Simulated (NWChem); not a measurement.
# PH3 (phosphine) at SVWN5/def2-SVPD

Aim: the electronic atomisation energy of PH3 (phosphine) at SVWN5/def2-SVPD, from 3 runs. 

Program for the calculation: NWChem 7.3.0.

1 further run of the same task is left out (set aside as unsound or not needed).

**The experiment to reproduce.**

From NIST CCCBDB, for the gas: dipole moment 0.58 D.

The results are compared with them further down.

## (1) Starting point

PH3: 4 atoms, total charge 0, spin state singlet. As SMILES, `P`. Geometry: relaxed at PBE0-D4/def2-TZVP.

Bond lengths: P1–H2 1.420 Å, P1–H3 1.420 Å, P1–H4 1.420 Å. Angles: H2–P1–H3 93.1°, H2–P1–H4 93.1°, H3–P1–H4 93.1°.

## (2) The energy at SVWN5/def2-SVPD

File work.nw:

```
start work
memory 2200 mb

geometry units angstrom noautosym nocenter noautoz
P      0.346000    -0.326500    -0.332800
H      0.630900    -0.034000     1.027000
H     -1.005500    -0.663000    -0.057200
H      0.028700     1.023500    -0.636900
end

basis spherical bse
* library def2-SVPD
end

dft
xc slater vwn_5
grid fine
convergence energy 1e-08
maxiter 100
mulliken
noprint "final vectors analysis"
end

task dft energy
```

Command:

```bash
$ nwchem work.nw > work.out
```

Standard output:

```text
[...]
          Wavefunction type:  closed shell.
          No. of atoms     :     4
          No. of electrons :    18
[...]
          Charge           :     0
          Spin multiplicity:     1
[...]
          AO basis - number of functions:    48
[...]
              XC Information
              --------------
                        Slater Exchange Functional  1.000 local
                      VWN V Correlation Functional  1.000 local
[...]
 d= 0,ls=0.0,diis     1   -341.7233634146 -3.59D+02  1.10D-02  1.93D-01     0.2
[...]
 d= 0,ls=0.0,diis     7   -341.7347274128 -2.98D-09  2.05D-07  1.80D-11     1.0
         Total DFT energy =     -341.734727412823
      One electron energy =     -508.260317023436
           Coulomb energy =      171.956181143047
    Exchange-Corr. energy =      -22.973214644733
 Nuclear repulsion energy =       17.542623112300
[...]
      Total Density - Mulliken Population Analysis
     ---------------------------------------------
    Atom       Charge   Shell Charges
 -----------   ------   -------------------------------------------------------
    1 P   15    15.22   2.00  1.98  1.31  0.14  0.17  5.91  1.55  2.02  0.09  0.05
    2 H    1     0.93   0.70  0.11  0.02  0.10
    3 H    1     0.93   0.70  0.11  0.02  0.10
    4 H    1     0.93   0.70  0.11  0.02  0.10
[...]
```

Run time: 1.5 s. Hardware: 1 thread of Intel Xeon Platinum 8488C (Sapphire Rapids), shared host; peak memory 0.11 GiB.

## (3) The H atom at the same level

File mol.nw:

```
start mol
memory 2200 mb

geometry noautosym nocenter noautoz
  H        0.000000       0.000000       0.000000
end

basis spherical bse
  H library def2-SVPD
end

dft
  xc slater vwn_5
  mult 2
  grid fine
  convergence energy 1e-08
  iterations 100
  mulliken
  noprint "final vectors analysis"
end

task dft
```

Run the same way, it converges to -0.47747 Eh (log not shown).

## (4) The P atom, same level

File work.xyz:

```xyz
1
P
P      0.000000     0.000000     0.000000
```

File work.nw:

```
start work
title "P"
memory 2200 mb

geometry noautosym nocenter noautoz
 load work.xyz
end

basis spherical bse
 * library def2-SVPD
end

dft
 xc slater vwn_5
 mult 4
 grid fine
 convergence energy 1e-08
 maxiter 100
 mulliken
 print low
end

task dft energy
```

Run the same way, it converges to -339.87418 Eh (log not shown).

## (5) What came out

At SVWN5/def2-SVPD:

| quantity | value |
| --- | --- |
| molecule: total energy | -341.73473 Eh |
| molecule: dipole moment | 0.69 D |
| H atom: total energy | -0.47747 Eh |
| H atom: ⟨S²⟩ | 0.750 |
| P atom: total energy | -339.87418 Eh |
| P atom: ⟨S²⟩ | 3.751 |
| electronic atomisation energy | 11.650 eV |

In words: Taking the molecule apart into free atoms costs 11.65 eV (269 kcal/mol), before zero-point energy and without spin-orbit coupling. At SVWN5/def2-SVPD: Experiment gives 0.58 D for the dipole moment (NIST CCCBDB), so the computed value is 0.11 D (18 %) too high.
